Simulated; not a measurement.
# TiNi: a trial structure relaxed, part 2 of 2

Where does TiNi go from the start given, structure reported for this formula (P2_1/m, No. 11)?

DFT PBE, scalar-relativistic, plane waves, PAW.

### 4 Full relaxation

File input.yaml:

```yaml
crystal:
  lattice:
    - [2.9211486308, 0.0, 0.0]
    - [0.0, 4.0435849707, 0.0]
    - [-0.8448145971, 0.0, 4.6697553918]
  atoms:
    - { symbol: Ti, position: [0.4009952824, 0.75, 0.7166261] }
    - { symbol: Ti, position: [0.5990047176, 0.25, 0.2833739] }
    - { symbol: Ni, position: [0.0534937134, 0.75, 0.1711277496] }
    - { symbol: Ni, position: [0.9465062866, 0.25, 0.8288722504] }
basis:
  ecutwfc: 420
kpoints:
  mp_grid: { grid: [16, 12, 10] }
hamiltonian:
  xc: pbe
scf:
  occupations: { method: gaussian, width: 0.1 }
output:
  forces: true
  stress: true
  eigenvalues: true
relax:
  adjacent_minimum: "off"
  f_tol: 0.01
  max_steps: 80
  cell: { stress_tol: 0.05 }
```

Command:

```sh
$ dft run input.yaml --threads 1 --pin off --max-ram 2560MiB --backend cpu --events-out ev --progress --plain --runs-dir out
```

Standard output:

```text
Warning: RAYON_NUM_THREADS=1 ignored (pool sized by the plan → 1); use --threads N
Engine: dft, aarch64-unknown-linux-gnu
Pseudopotentials: kind: paw
Pseudopotential: Ti, paw, valence charge 12, recommended cutoff 420 eV (normal), Ti.paw
Pseudopotential: Ni, paw, valence charge 18, recommended cutoff 420 eV (normal), Ni.paw
Functional definition: PBE
  parameter kappa = 0.804
  parameter beta = 0.06672455060314922
  exchange = pbe_x(kappa = kappa, mu = beta*pi^2/3)
  correlation = pbe_c(beta = beta)
Crystal: 4 atoms, lattice volume = 55.159 Å³
Basis set: ecut = 420 eV, 1065 PW (Γ), exchange–correlation on 40×60×64 points (8 copies of the dense FFT grid, shifted against one another)
Bands: 36, of which v1, the nominal top of the filled ones, is band 30 counted from 1 (29 counted from 0)
Symmetry: 4 space group operations
Space group: P21/m (ITA 11), of the structure as read, at distance tolerance 3.8e-5 Å
k-points: 574 of 1920
Non-local potential: Ti, projectors of the file, l = 0: 3, l = 1: 2, l = 2: 3, l = 3: 1
Non-local potential: Ni, projectors of the file, l = 0: 3, l = 1: 2, l = 2: 3, l = 3: 1
PAW form: soft (Blöchl's): semilocal exchange-correlation on the pseudo side does not see the compensation charge
PAW one-centre angular grid: Ti, 590 points (default); XC on 64 Gauss nodes
PAW one-centre angular grid: Ni, 590 points (default); XC on 64 Gauss nodes
Initial density: superposition of atomic densities (neutral atoms: chi_scale 0, normalization atom), corrected by the library's trained network
Initial wavefunctions: pseudopotential atomic-orbital guess
Functional: x = pbe(κ = 0.804, μ = 0.2195149727645171), c = pbe(β = 0.06672455060314922)
SCF iter   1: F=—  HF=-16680.410137 eV  |F-HF|=—  |Δ(HF+E_count)|=         —  Δρ=6.34e-3  dr2=1.76e-2  ethr=1.77e-3  ⟨swp⟩=3.4  Hψ=62464  notcnv=0
preconditioner: auto → Kerker (q_TF=auto, 2.767 Å⁻¹)  [metal: Δε(μ)=0.001 eV  Ē_g=3.701 eV  σ=0.100 eV  W_gap=0.00  n_scr=20 (ndim 8)  ℏωp=26.5 eV  f_vac=0.000  D(μ)=2.57/eV (n_scr^D=24)]
SCF iter   2: F=—  HF=-16680.407383 eV  |F-HF|=—  |Δ(HF+E_count)|=   2.75e-3  Δρ=3.44e-3  dr2=6.65e-3  ethr=2.94e-5  ⟨swp⟩=2.0  Hψ=29966  notcnv=0
SCF iter   3: F=—  HF=-16680.406412 eV  |F-HF|=—  |Δ(HF+E_count)|=   9.71e-4  Δρ=6.58e-4  dr2=3.40e-4  ethr=1.11e-5  ⟨swp⟩=2.2  Hψ=29199  notcnv=0
SCF iter   4: F=—  HF=-16680.406376 eV  |F-HF|=—  |Δ(HF+E_count)|=   3.58e-5  Δρ=4.92e-4  dr2=1.14e-4  ethr=5.67e-7  ⟨swp⟩=2.0  Hψ=29300  notcnv=0
SCF iter   5: F=—  HF=-16680.406361 eV  |F-HF|=—  |Δ(HF+E_count)|=   1.53e-5  Δρ=1.02e-4  dr2=4.15e-6  ethr=1.89e-7  ⟨swp⟩=2.0  Hψ=27050  notcnv=0
SCF iter   6: F=—  HF=-16680.406408 eV  |F-HF|=—  |Δ(HF+E_count)|=   4.64e-5  Δρ=3.71e-5  dr2=5.21e-7  ethr=6.92e-9  ⟨swp⟩=2.0  Hψ=28840  notcnv=0
SCF iter   7: F=-16680.406408 eV  HF=-16680.406408 eV  |F-HF|=2.12e-8  |Δ(HF+E_count)|=   6.72e-9  Δρ=7.52e-6  dr2=2.41e-8  ethr=1.67e-10  ⟨swp⟩=6.5  Hψ=86003  notcnv=0
SCF 1 converged in 7 iterations: F = -16680.406408 eV  dr2 = 2.41e-8
relax step   1: F+E_penalty+E_count = -16680.40640758 eV  Δ(F+E_penalty+E_count) = +0.000e0 eV  max|allowed force component| = 3.702e-2 eV/Å  Δτ_max = 0.0000 Å  P = +0.131 GPa  Ω = 55.159 Å³  (7 SCF iters, dr2 threshold 1.00e-7 eV, accepted)
Crystal: 4 atoms, lattice volume = 55.278 Å³
Basis set: ecut = 420 eV, 1077 PW (Γ), exchange–correlation on 40×60×64 points (8 copies of the dense FFT grid, shifted against one another)
Initial density: handed on by an earlier stage of this run
Initial wavefunctions: those handed on with the density
iter 1 solved again at ethr=1.76e-6 eV; its pass at ethr=3.10e-3 eV (dr2=1.06e-3 eV) is discarded
SCF iter   1: F=—  HF=-16680.407808 eV  |F-HF|=—  |Δ(HF+E_count)|=         —  Δρ=1.55e-3  dr2=9.68e-4  ethr=1.76e-6  ⟨swp⟩=2.0  Hψ=95034  notcnv=0
preconditioner: auto → Kerker (q_TF=auto, 2.766 Å⁻¹)  [metal: Δε(μ)=0.001 eV  Ē_g=3.682 eV  σ=0.100 eV  W_gap=0.01  n_scr=18 (ndim 8)  ℏωp=26.4 eV  f_vac=0.000  D(μ)=2.66/eV (n_scr^D=24)]
SCF iter   2: F=—  HF=-16680.407773 eV  |F-HF|=—  |Δ(HF+E_count)|=   3.47e-5  Δρ=6.49e-4  dr2=1.71e-4  ethr=1.61e-6  ⟨swp⟩=1.0  Hψ=20664  notcnv=0
SCF iter   3: F=—  HF=-16680.407814 eV  |F-HF|=—  |Δ(HF+E_count)|=   4.11e-5  Δρ=2.81e-4  dr2=3.63e-5  ethr=2.85e-7  ⟨swp⟩=2.6  Hψ=29547  notcnv=0
SCF iter   4: F=—  HF=-16680.407811 eV  |F-HF|=—  |Δ(HF+E_count)|=   2.92e-6  Δρ=7.45e-5  dr2=2.11e-6  ethr=6.05e-8  ⟨swp⟩=2.1  Hψ=25902  notcnv=0
iter 5 did not close the SCF: its close was put off for the readings that it lacked (scf_convergence_deferred on its scf_iter line)
SCF iter   5: F=-16680.407811 eV  HF=-16680.407811 eV  |F-HF|=1.29e-7  |Δ(HF+E_count)|=   1.91e-7  Δρ=1.83e-5  dr2=1.63e-7  ethr=3.51e-9  ⟨swp⟩=2.4  Hψ=33902  notcnv=0
SCF iter   6: F=-16680.407811 eV  HF=-16680.407811 eV  |F-HF|=3.09e-9  |Δ(HF+E_count)|=   1.21e-8  Δρ=4.08e-6  dr2=9.13e-9  ethr=2.72e-10  ⟨swp⟩=2.1  Hψ=64900  notcnv=0
SCF 2 converged in 6 iterations: F = -16680.407811 eV  dr2 = 9.13e-9
relax step   2: F+E_penalty+E_count = -16680.40781111 eV  Δ(F+E_penalty+E_count) = -1.404e-3 eV  max|allowed force component| = 3.466e-2 eV/Å  Δτ_max = 0.0096 Å  P = -0.074 GPa  Ω = 55.278 Å³  energy of the carried Pulay correction = -2.472e-5 eV  (6 SCF iters, dr2 threshold 4.00e-7 eV, accepted)
Crystal: 4 atoms, lattice volume = 55.321 Å³
Basis set: ecut = 420 eV, 1085 PW (Γ), exchange–correlation on 40×60×64 points (8 copies of the dense FFT grid, shifted against one another)
iter 1 solved again at ethr=4.19e-6 eV; its pass at ethr=3.10e-3 eV (dr2=2.52e-3 eV) is discarded
SCF iter   1: F=—  HF=-16680.409748 eV  |F-HF|=—  |Δ(HF+E_count)|=         —  Δρ=2.49e-3  dr2=2.66e-3  ethr=4.19e-6  ⟨swp⟩=2.0  Hψ=98598  notcnv=0
preconditioner: auto → Kerker (q_TF=auto, 2.765 Å⁻¹)  [metal: Δε(μ)=0.004 eV  Ē_g=3.677 eV  σ=0.100 eV  W_gap=0.02  n_scr=18 (ndim 8)  ℏωp=26.4 eV  f_vac=0.000  D(μ)=2.73/eV (n_scr^D=24)]
SCF iter   2: F=—  HF=-16680.409553 eV  |F-HF|=—  |Δ(HF+E_count)|=   1.95e-4  Δρ=1.42e-3  dr2=1.12e-3  ethr=4.19e-6  ⟨swp⟩=1.0  Hψ=20664  notcnv=0
SCF iter   3: F=—  HF=-16680.409387 eV  |F-HF|=—  |Δ(HF+E_count)|=   1.66e-4  Δρ=1.93e-4  dr2=3.14e-5  ethr=1.87e-6  ⟨swp⟩=2.0  Hψ=28667  notcnv=0
SCF iter   4: F=—  HF=-16680.409424 eV  |F-HF|=—  |Δ(HF+E_count)|=   3.69e-5  Δρ=1.09e-4  dr2=3.82e-6  ethr=5.23e-8  ⟨swp⟩=2.0  Hψ=32997  notcnv=0
SCF iter   5: F=—  HF=-16680.409423 eV  |F-HF|=—  |Δ(HF+E_count)|=   4.65e-7  Δρ=4.15e-5  dr2=6.86e-7  ethr=6.37e-9  ⟨swp⟩=2.0  Hψ=33916  notcnv=0
SCF iter   6: F=-16680.409423 eV  HF=-16680.409423 eV  |F-HF|=1.14e-8  |Δ(HF+E_count)|=   1.17e-7  Δρ=8.13e-6  dr2=3.60e-8  ethr=5.57e-10  ⟨swp⟩=5.1  Hψ=87700  notcnv=0
SCF 3 converged in 6 iterations: F = -16680.409423 eV  dr2 = 3.60e-8
relax step   3: F+E_penalty+E_count = -16680.40942302 eV  Δ(F+E_penalty+E_count) = -1.612e-3 eV  max|allowed force component| = 1.840e-2 eV/Å  Δτ_max = 0.0202 Å  P = -0.090 GPa  Ω = 55.321 Å³  energy of the carried Pulay correction = -3.347e-5 eV  (6 SCF iters, dr2 threshold 3.34e-7 eV, accepted)
[... from here on, the SCF cycles and remarks between the steps are left out ...]
relax step   4: F+E_penalty+E_count = -16680.41003941 eV  Δ(F+E_penalty+E_count) = -6.164e-4 eV  max|allowed force component| = 1.041e-2 eV/Å  Δτ_max = 0.0092 Å  P = -0.071 GPa  Ω = 55.344 Å³  energy of the carried Pulay correction = -3.829e-5 eV  (6 SCF iters, dr2 threshold 2.44e-7 eV, accepted)
relax step   5: F+E_penalty+E_count = -16680.40968699 eV  Δ(F+E_penalty+E_count) = +3.524e-4 eV  max|allowed force component| = 6.977e-2 eV/Å  Δτ_max = 0.0177 Å  P = +0.008 GPa  Ω = 55.297 Å³  energy of the carried Pulay correction = -2.850e-5 eV  (6 SCF iters, dr2 threshold 1.65e-7 eV, rejected (line search))
relax step   6: F+E_penalty+E_count = -16680.41049441 eV  Δ(F+E_penalty+E_count) = -4.550e-4 eV  max|allowed force component| = 6.219e-3 eV/Å  Δτ_max = 0.0052 Å  P = +0.109 GPa  Ω = 55.290 Å³  energy of the carried Pulay correction = -2.710e-5 eV  (9 SCF iters, accepted)
relax step   7: F+E_penalty+E_count = -16680.41100101 eV  Δ(F+E_penalty+E_count) = -5.066e-4 eV  max|allowed force component| = 9.919e-3 eV/Å  Δτ_max = 0.0187 Å  P = +0.004 GPa  Ω = 55.353 Å³  energy of the carried Pulay correction = -4.010e-5 eV  (6 SCF iters, dr2 threshold 1.04e-7 eV, accepted)
relax step   8: F+E_penalty+E_count = -16680.41181432 eV  Δ(F+E_penalty+E_count) = -8.133e-4 eV  max|allowed force component| = 1.813e-2 eV/Å  Δτ_max = 0.0404 Å  P = +0.274 GPa  Ω = 55.260 Å³  energy of the carried Pulay correction = -2.102e-5 eV  (7 SCF iters, dr2 threshold 1.07e-8 eV, accepted)
relax step   9: F+E_penalty+E_count = -16680.40461233 eV  Δ(F+E_penalty+E_count) = +7.202e-3 eV  max|allowed force component| = 7.242e-2 eV/Å  Δτ_max = 0.0699 Å  P = +0.035 GPa  Ω = 55.229 Å³  energy of the carried Pulay correction = -1.461e-5 eV  (6 SCF iters, dr2 threshold 4.00e-7 eV, rejected (line search))
relax step  10: F+E_penalty+E_count = -16680.41199953 eV  Δ(F+E_penalty+E_count) = -1.852e-4 eV  max|allowed force component| = 1.181e-2 eV/Å  Δτ_max = 0.0010 Å  P = +0.181 GPa  Ω = 55.281 Å³  energy of the carried Pulay correction = -2.524e-5 eV  (10 SCF iters, accepted)
relax step  11: F+E_penalty+E_count = -16680.41222235 eV  Δ(F+E_penalty+E_count) = -2.228e-4 eV  max|allowed force component| = 1.640e-3 eV/Å  Δτ_max = 0.0048 Å  P = -0.021 GPa  Ω = 55.355 Å³  energy of the carried Pulay correction = -4.050e-5 eV  (6 SCF iters, dr2 threshold 1.83e-7 eV, accepted)
relax step  12: F+E_penalty+E_count = -16680.41226646 eV  Δ(F+E_penalty+E_count) = -4.411e-5 eV  max|allowed force component| = 4.746e-3 eV/Å  Δτ_max = 0.0062 Å  P = -0.008 GPa  Ω = 55.340 Å³  energy of the carried Pulay correction = -3.744e-5 eV  (6 SCF iters, dr2 threshold 8.35e-9 eV, accepted)
relax step  13: F+E_penalty+E_count = -16680.41300632 eV  Δ(F+E_penalty+E_count) = -7.399e-4 eV  max|allowed force component| = 4.609e-3 eV/Å  Δτ_max = 0.0000 Å  P = +0.063 GPa  Ω = 55.340 Å³  stress off target by 1.58e-1 GPa  SCF on the basis re-selected at this cell (its energy is not comparable with the rows above)  (7 SCF iters)
relax step  14: F+E_penalty+E_count = -16680.41323737 eV  Δ(F+E_penalty+E_count) = -2.311e-4 eV  max|allowed force component| = 6.135e-3 eV/Å  Δτ_max = 0.0127 Å  P = -0.039 GPa  Ω = 55.375 Å³  energy of the carried Pulay correction = -7.029e-6 eV  (6 SCF iters, dr2 threshold 6.26e-8 eV, accepted)
relax step  15: F+E_penalty+E_count = -16680.41324910 eV  Δ(F+E_penalty+E_count) = -1.172e-5 eV  max|allowed force component| = 7.099e-3 eV/Å  Δτ_max = 0.0020 Å  P = +0.062 GPa  Ω = 55.348 Å³  energy of the carried Pulay correction = -7.403e-7 eV  (6 SCF iters, dr2 threshold 1.53e-8 eV, accepted)
relax step  16: F+E_penalty+E_count = -16680.41325401 eV  Δ(F+E_penalty+E_count) = -4.919e-6 eV  max|allowed force component| = 1.608e-3 eV/Å  Δτ_max = 0.0009 Å  P = +0.001 GPa  Ω = 55.369 Å³  energy of the carried Pulay correction = -4.611e-6 eV  (6 SCF iters, dr2 threshold 1.38e-8 eV, accepted)
iter 1 solved again at ethr=2.56e-8 eV; its pass at ethr=3.10e-3 eV (dr2=1.53e-5 eV) is discarded
SCF iter   1: F=—  HF=-16680.413187 eV  |F-HF|=—  |Δ(HF+E_count)|=         —  Δρ=2.60e-4  dr2=7.78e-7  ethr=2.56e-8  ⟨swp⟩=3.0  Hψ=125246  notcnv=0
preconditioner: auto → Kerker (q_TF=auto, 2.765 Å⁻¹)  [metal: Δε(μ)=0.003 eV  Ē_g=3.696 eV  σ=0.100 eV  W_gap=0.02  n_scr=22 (ndim 8)  ℏωp=26.4 eV  f_vac=0.000  D(μ)=2.11/eV (n_scr^D=12)]
SCF iter   2: F=—  HF=-16680.413230 eV  |F-HF|=—  |Δ(HF+E_count)|=   4.27e-5  Δρ=1.32e-4  dr2=2.04e-7  ethr=1.30e-9  ⟨swp⟩=1.2  Hψ=20801  notcnv=0
SCF iter   3: F=—  HF=-16680.413256 eV  |F-HF|=—  |Δ(HF+E_count)|=   2.66e-5  Δρ=3.50e-6  dr2=3.86e-9  ethr=3.40e-10  ⟨swp⟩=1.0  Hψ=20668  notcnv=0
SCF iter   4: F=—  HF=-16680.413256 eV  |F-HF|=—  |Δ(HF+E_count)|=  2.84e-10  Δρ=6.32e-7  dr2=1.41e-10  ethr=6.44e-12  ⟨swp⟩=2.0  Hψ=36942  notcnv=0
iter 5 did not close the SCF: its close was put off for the readings that it lacked (scf_convergence_deferred on its scf_iter line)
SCF iter   5: F=-16680.413256 eV  HF=-16680.413256 eV  |F-HF|=2.18e-11  |Δ(HF+E_count)|=  2.55e-11  Δρ=2.76e-7  dr2=3.32e-11  ethr=1.00e-12  ⟨swp⟩=1.0  Hψ=20666  notcnv=0
SCF iter   6: F=-16680.413256 eV  HF=-16680.413256 eV  |F-HF|=0.00e0  |Δ(HF+E_count)|=  3.64e-12  Δρ=5.62e-8  dr2=1.65e-12  ethr=1.00e-12  ⟨swp⟩=2.7  Hψ=63654  notcnv=0
SCF 17 converged in 6 iterations: F = -16680.413256 eV  dr2 = 1.65e-12
relax step  17: F+E_penalty+E_count = -16680.41325617 eV  Δ(F+E_penalty+E_count) = -2.151e-6 eV  max|allowed force component| = 1.610e-3 eV/Å  Δτ_max = 0.0000 Å  P = +0.002 GPa  Ω = 55.369 Å³  stress off target by 1.79e-2 GPa  SCF on the basis re-selected at this cell (its energy is not comparable with the rows above)  (6 SCF iters)
basis re-selected at this cell: Δ(F+E_penalty+E_count) = -2.151e-6 eV, ΔP = +0.001 GPa vs the last step (what re-selecting the basis moved, of the pressure what is left beyond the Pulay correction that the steps carried, after the strain that the cell walked since its last selection, with what the two solves' SCF thresholds leave and, on support functions, any second-order correction that the steps lacked; it is no measure of the basis error at this ecutwfc). This SCF's stress stands 1.79e-2 GPa from its target on what of the cell is left free (relax.cell.stress_tol is 5.00e-2 GPa) and its largest allowed force component is 1.61e-3 eV/Å (relax.f_tol is 1.00e-2 eV/Å): within both
SCF converged after 6 iterations
Free energy (F): -16680.413256 eV
Harris-Foulkes:  -16680.413256 eV  (|F-HF|=0.00e0)
Internal energy: -16680.402682 eV  (E = F + TS)
E sigma→0 (E₀):  -16680.407969 eV
Entropy (-TS):   -0.010574 eV (-2.644 meV/atom)
Fermi energy:    15.687598 eV
--- Per-component energies (eV) ---
  E_band       = -938.544808
  E_kinetic    = 1111.344888
  E_local      = -9580.260504  (includes V_loc(G=0)·N_el)
  E_nonlocal   = 1278.348276
  E_hartree    = 4050.506854
  E_xc         = -366.642383
  E_vxc        = -465.373761  (∫ρ·V_xc dr)
  E_paw        = -5349.467362  (= ΣΔE_a)
  E_vpaw       = -1383.618719  (= ΣTr[D̂ρ^β])
  E_aug_tail   = 0.001187  (compensation charges beyond the density's cutoff)
  E_ewald      = -7824.233638
  E_smearing   = -0.010574  (= −TS)
  E_closure    = 0.000000  (closes the sum)
  Σ components = -16680.413256   (vs F -16680.413256, Δ=0.00e0)
--- Forces (eV/Å), atoms counted from 1 ---
  atom   1  Ti     0.00009757    -0.00000000     0.00161000
  atom   2  Ti    -0.00009757     0.00000000    -0.00161000
  atom   3  Ni    -0.00006084     0.00000000    -0.00131070
  atom   4  Ni     0.00006084    -0.00000000     0.00131070
  max |Σ_I F_I| component: 6.78e-21 eV/Å
--- Stress (GPa, compression-positive) ---
       -0.017232      -0.000000       0.004668
       -0.000000       0.006412       0.000000
        0.004668       0.000000       0.015612
  P = ⅓ Tr σ = 0.0016 GPa (0.016 kbar)
--- Band table (eV; the first three rows and the last of 574) ---
  k-point 0: bands = ["-87.8963", "-87.8890", "-48.3525", "-48.3054", "-48.2935", "-48.2660", "-48.2252", "-48.2178", "-41.3672", "-41.3347", "-17.6852", "-17.6415", "-17.5644", "-17.4882", "-17.4753", "-17.4438", "8.0616", "11.6654", "11.9542", "12.0780", "12.2643", "13.1366", "13.4544", "13.6379", "13.6870", "13.8555", "14.0247", "14.0781", "15.0601", "15.8503", "16.1816", "16.2634", "17.2838", "17.3439", "17.5958", "17.9330"]
  k-point 1: bands = ["-87.8963", "-87.8890", "-48.3525", "-48.3054", "-48.2935", "-48.2661", "-48.2252", "-48.2178", "-41.3665", "-41.3352", "-17.6832", "-17.6386", "-17.5665", "-17.4923", "-17.4759", "-17.4431", "8.1379", "11.6911", "11.8749", "12.1115", "12.2401", "13.1240", "13.3948", "13.6508", "13.6509", "13.8708", "14.0211", "14.0423", "15.0454", "15.8388", "16.1679", "16.2822", "16.9843", "17.3827", "17.6501", "17.9399"]
  k-point 2: bands = ["-87.8963", "-87.8890", "-48.3525", "-48.3054", "-48.2934", "-48.2663", "-48.2252", "-48.2178", "-41.3646", "-41.3366", "-17.6775", "-17.6299", "-17.5723", "-17.5041", "-17.4773", "-17.4415", "8.3615", "11.5600", "11.8268", "12.1877", "12.2079", "13.0938", "13.2443", "13.5655", "13.6823", "13.9035", "13.9362", "14.0054", "15.0191", "15.8193", "16.0997", "16.3330", "16.6396", "17.4772", "17.8005", "17.8505"]
  k-point 573: bands = ["-87.8916", "-87.8916", "-48.3359", "-48.3359", "-48.2699", "-48.2699", "-48.2388", "-48.2388", "-41.3133", "-41.3133", "-17.7955", "-17.7955", "-17.5966", "-17.5966", "-17.5227", "-17.5227", "11.7406", "11.7406", "12.1193", "12.1193", "13.0639", "13.0639", "13.1358", "13.1358", "13.8725", "13.8725", "14.8332", "14.8332", "15.3394", "15.3394", "15.7304", "15.7304", "16.3369", "16.3369", "18.0564", "18.0564"]
--- Relaxed structure (15 steps of the walk, 13 accepted, 2 SCFs on fresh bases) ---
  F+E_penalty+E_count = -16680.41325617 eV   max|allowed force component| = 1.610e-3 eV/Å   (the final SCF, on the basis selected at the relaxed cell)
  cell:  # Å, volume = 55.3688 Å³
    - [2.926541210545435, 4.6334022070525514e-32, -0.19351655679527408]
    - [6.567068856845008e-32, 4.012312483612934, -7.774347264948211e-33]
    - [-1.155730209200689, -2.2378337111926122e-32, 4.791789356304156]
  atoms:
    - { symbol: Ti, position: [0.35694147372173934, 0.7499999999999998, 0.7142227594823337] }
    - { symbol: Ti, position: [0.6430585262782607, 0.24999999999999997, 0.28577724051766645] }
    - { symbol: Ni, position: [0.08534759814092299, 0.7499999999999998, 0.1704415678614695] }
    - { symbol: Ni, position: [0.9146524018590769, 0.24999999999999997, 0.8295584321385305] }
```

Run time: 16 min. Hardware: 1 thread of Arm Neoverse V2, shared host; peak memory 1 GiB.

Step by step:

| step | energy from step 1 (eV/cell) | largest force component (eV/Å) | pressure (GPa) | volume (Å³) |
| --- | --- | --- | --- | --- |
| 1 | 0.0000 | 0.0370 | 0.13 | 55.16 |
| 2 | -0.0014 | 0.0347 | -0.07 | 55.28 |
| 3 | -0.0030 | 0.0184 | -0.09 | 55.32 |
| 4 | -0.0036 | 0.0104 | -0.07 | 55.34 |
| 5 | -0.0033 | 0.0698 | 0.01 | 55.30 |
| 6 | -0.0041 | 0.0062 | 0.11 | 55.29 |
| 7 | -0.0046 | 0.0099 | 0.00 | 55.35 |
| 8 | -0.0054 | 0.0181 | 0.27 | 55.26 |
| 9 | 0.0018 | 0.0724 | 0.03 | 55.23 |
| 10 | -0.0056 | 0.0118 | 0.18 | 55.28 |
| 11 | -0.0058 | 0.0016 | -0.02 | 55.35 |
| 12 | -0.0059 | 0.0047 | -0.01 | 55.34 |
| 13 | -0.0066 | 0.0046 | 0.06 | 55.34 |
| 14 | -0.0068 | 0.0061 | -0.04 | 55.38 |
| 15 | -0.0068 | 0.0071 | 0.06 | 55.35 |
| 16 | -0.0068 | 0.0016 | 0.00 | 55.37 |
| 17 | -0.0068 | 0.0016 | 0.00 | 55.37 |

Step 1 is the start. Steps 13, 17 each repeat the geometry before them on a plane-wave basis chosen anew, so the energy can jump there without any move. Steps 5, 9 were tried and not accepted.

|  | before | after | change |
| --- | --- | --- | --- |
| a (Å) | 2.921 | 2.933 | +0.4 % |
| b (Å) | 4.044 | 4.012 | -0.8 % |
| c (Å) | 4.746 | 4.929 | +3.9 % |
| β (°) | 100.25 | 107.34 | +7.1 % |
| volume (Å³/atom) | 13.79 | 13.84 | +0.4 % |
| shortest distance (Å) | 2.527 | 2.543 | +0.6 % |
| space group (0.01 Å) | P2_1/m | Cmcm | changed |

The run keeps the 4 symmetry operations of the start, so it could not have lowered the symmetry.

### 5 Variant: xc lda, hubbard.sites [{species: Ni, l: d, u_eff: 2.0}], hubbard.double_counting amf

File input.yaml:

```yaml
crystal:
  lattice:
    - [2.9265412105, 0.0, -0.1935165568]
    - [0.0, 4.0123124836, 0.0]
    - [-1.1557302092, 0.0, 4.7917893563]
  atoms:
    - { symbol: Ti, position: [0.3569414737, 0.75, 0.7142227595] }
    - { symbol: Ti, position: [0.6430585263, 0.25, 0.2857772405] }
    - { symbol: Ni, position: [0.0853475981, 0.75, 0.1704415679] }
    - { symbol: Ni, position: [0.9146524019, 0.25, 0.8295584321] }
basis:
  ecutwfc: 420
kpoints:
  mp_grid: { grid: [16, 12, 10] }
hamiltonian:
  xc: lda
  hubbard: { sites: [{ species: Ni, l: d, u_eff: 2.0 }], double_counting: amf }
scf:
  occupations: { method: gaussian, width: 0.1 }
output:
  forces: true
  eigenvalues: true
  stress: true
```

Command:

```sh
$ dft run input.yaml --threads 1 --pin off --max-ram 2560MiB --backend cpu --events-out ev --progress --plain --runs-dir out
```

Standard output, shortened:

```text
Warning: RAYON_NUM_THREADS=1 ignored (pool sized by the plan → 1); use --threads N
Ti: projections on atomic orbitals take those of the free atom [Ne] 3s2 3p6 3d2 4s2, of charge +0.00 (hamiltonian.pseudopotentials.projection_atoms); the dataset's partial waves leave at most 4.1e-7 of an orbital's norm unspanned inside its sphere
[...]
  atom   1  Ti     0.01161041    -0.00000000     0.17066708
  atom   2  Ti    -0.01161041     0.00000000    -0.17066708
  atom   3  Ni    -0.00588919     0.00000000    -0.08580848
  atom   4  Ni     0.00588919    -0.00000000     0.08580848
[...]
--- Stress (GPa, compression-positive) ---
      -11.155218      -0.000000      -0.043417
       -0.000000     -12.710172       0.000000
       -0.043417       0.000000     -11.853298
  P = ⅓ Tr σ = -11.9062 GPa (-119.062 kbar)
--- Band table (eV; the first three rows and the last of 574) ---
[...]
Occupation matrices written to <dir>
```

It took 93 s on 1 thread of Arm Neoverse V2, shared host; peak memory 1.8 GiB.

| run | ending | energy change | pressure (GPa) | gap (eV) | force (eV/Å) | cycles | time |
| --- | --- | --- | --- | --- | --- | --- | --- |
| step 4 | converged | - | 0.0 | 0.00 | 0.00 | - | 16 min |
| variant | converged | not comparable | -11.9 | 0.00 | 0.17 | 11 | 93 s |

A change of functional puts the total energy on another scale; the pressure goes from 0.0 to -11.9 GPa and the largest force goes from 0.00 to 0.17 eV/Å. The Hubbard U changed too.

### 6 Results

What follows sums up all 2 parts. Changes of volume or cell count from the first structure of part 1.

Formation energies count from the elements, computed with the same settings in runs not shown here.

| quantity | value |
| --- | --- |
| cell (conventional) | a = 2.933 Å, b = 9.410 Å, c = 4.012 Å, α = 90.00°, β = 90.00°, γ = 90.00° |
| space group | Cmcm (No. 63) |
| volume | 13.84 Å³/atom |
| gap on the mesh | none (metal) |
| formation energy from the elements | -0.408 eV/atom |

What this shows: The structure ended in another space group than at the start: P2_1/m to Cmcm. With -0.41 eV/atom it lies under the elements, which doesn't yet make it stable against other compounds of them. A spin-polarised run here lost its starting moments, which speaks against magnetism, though one start doesn't rule it out.
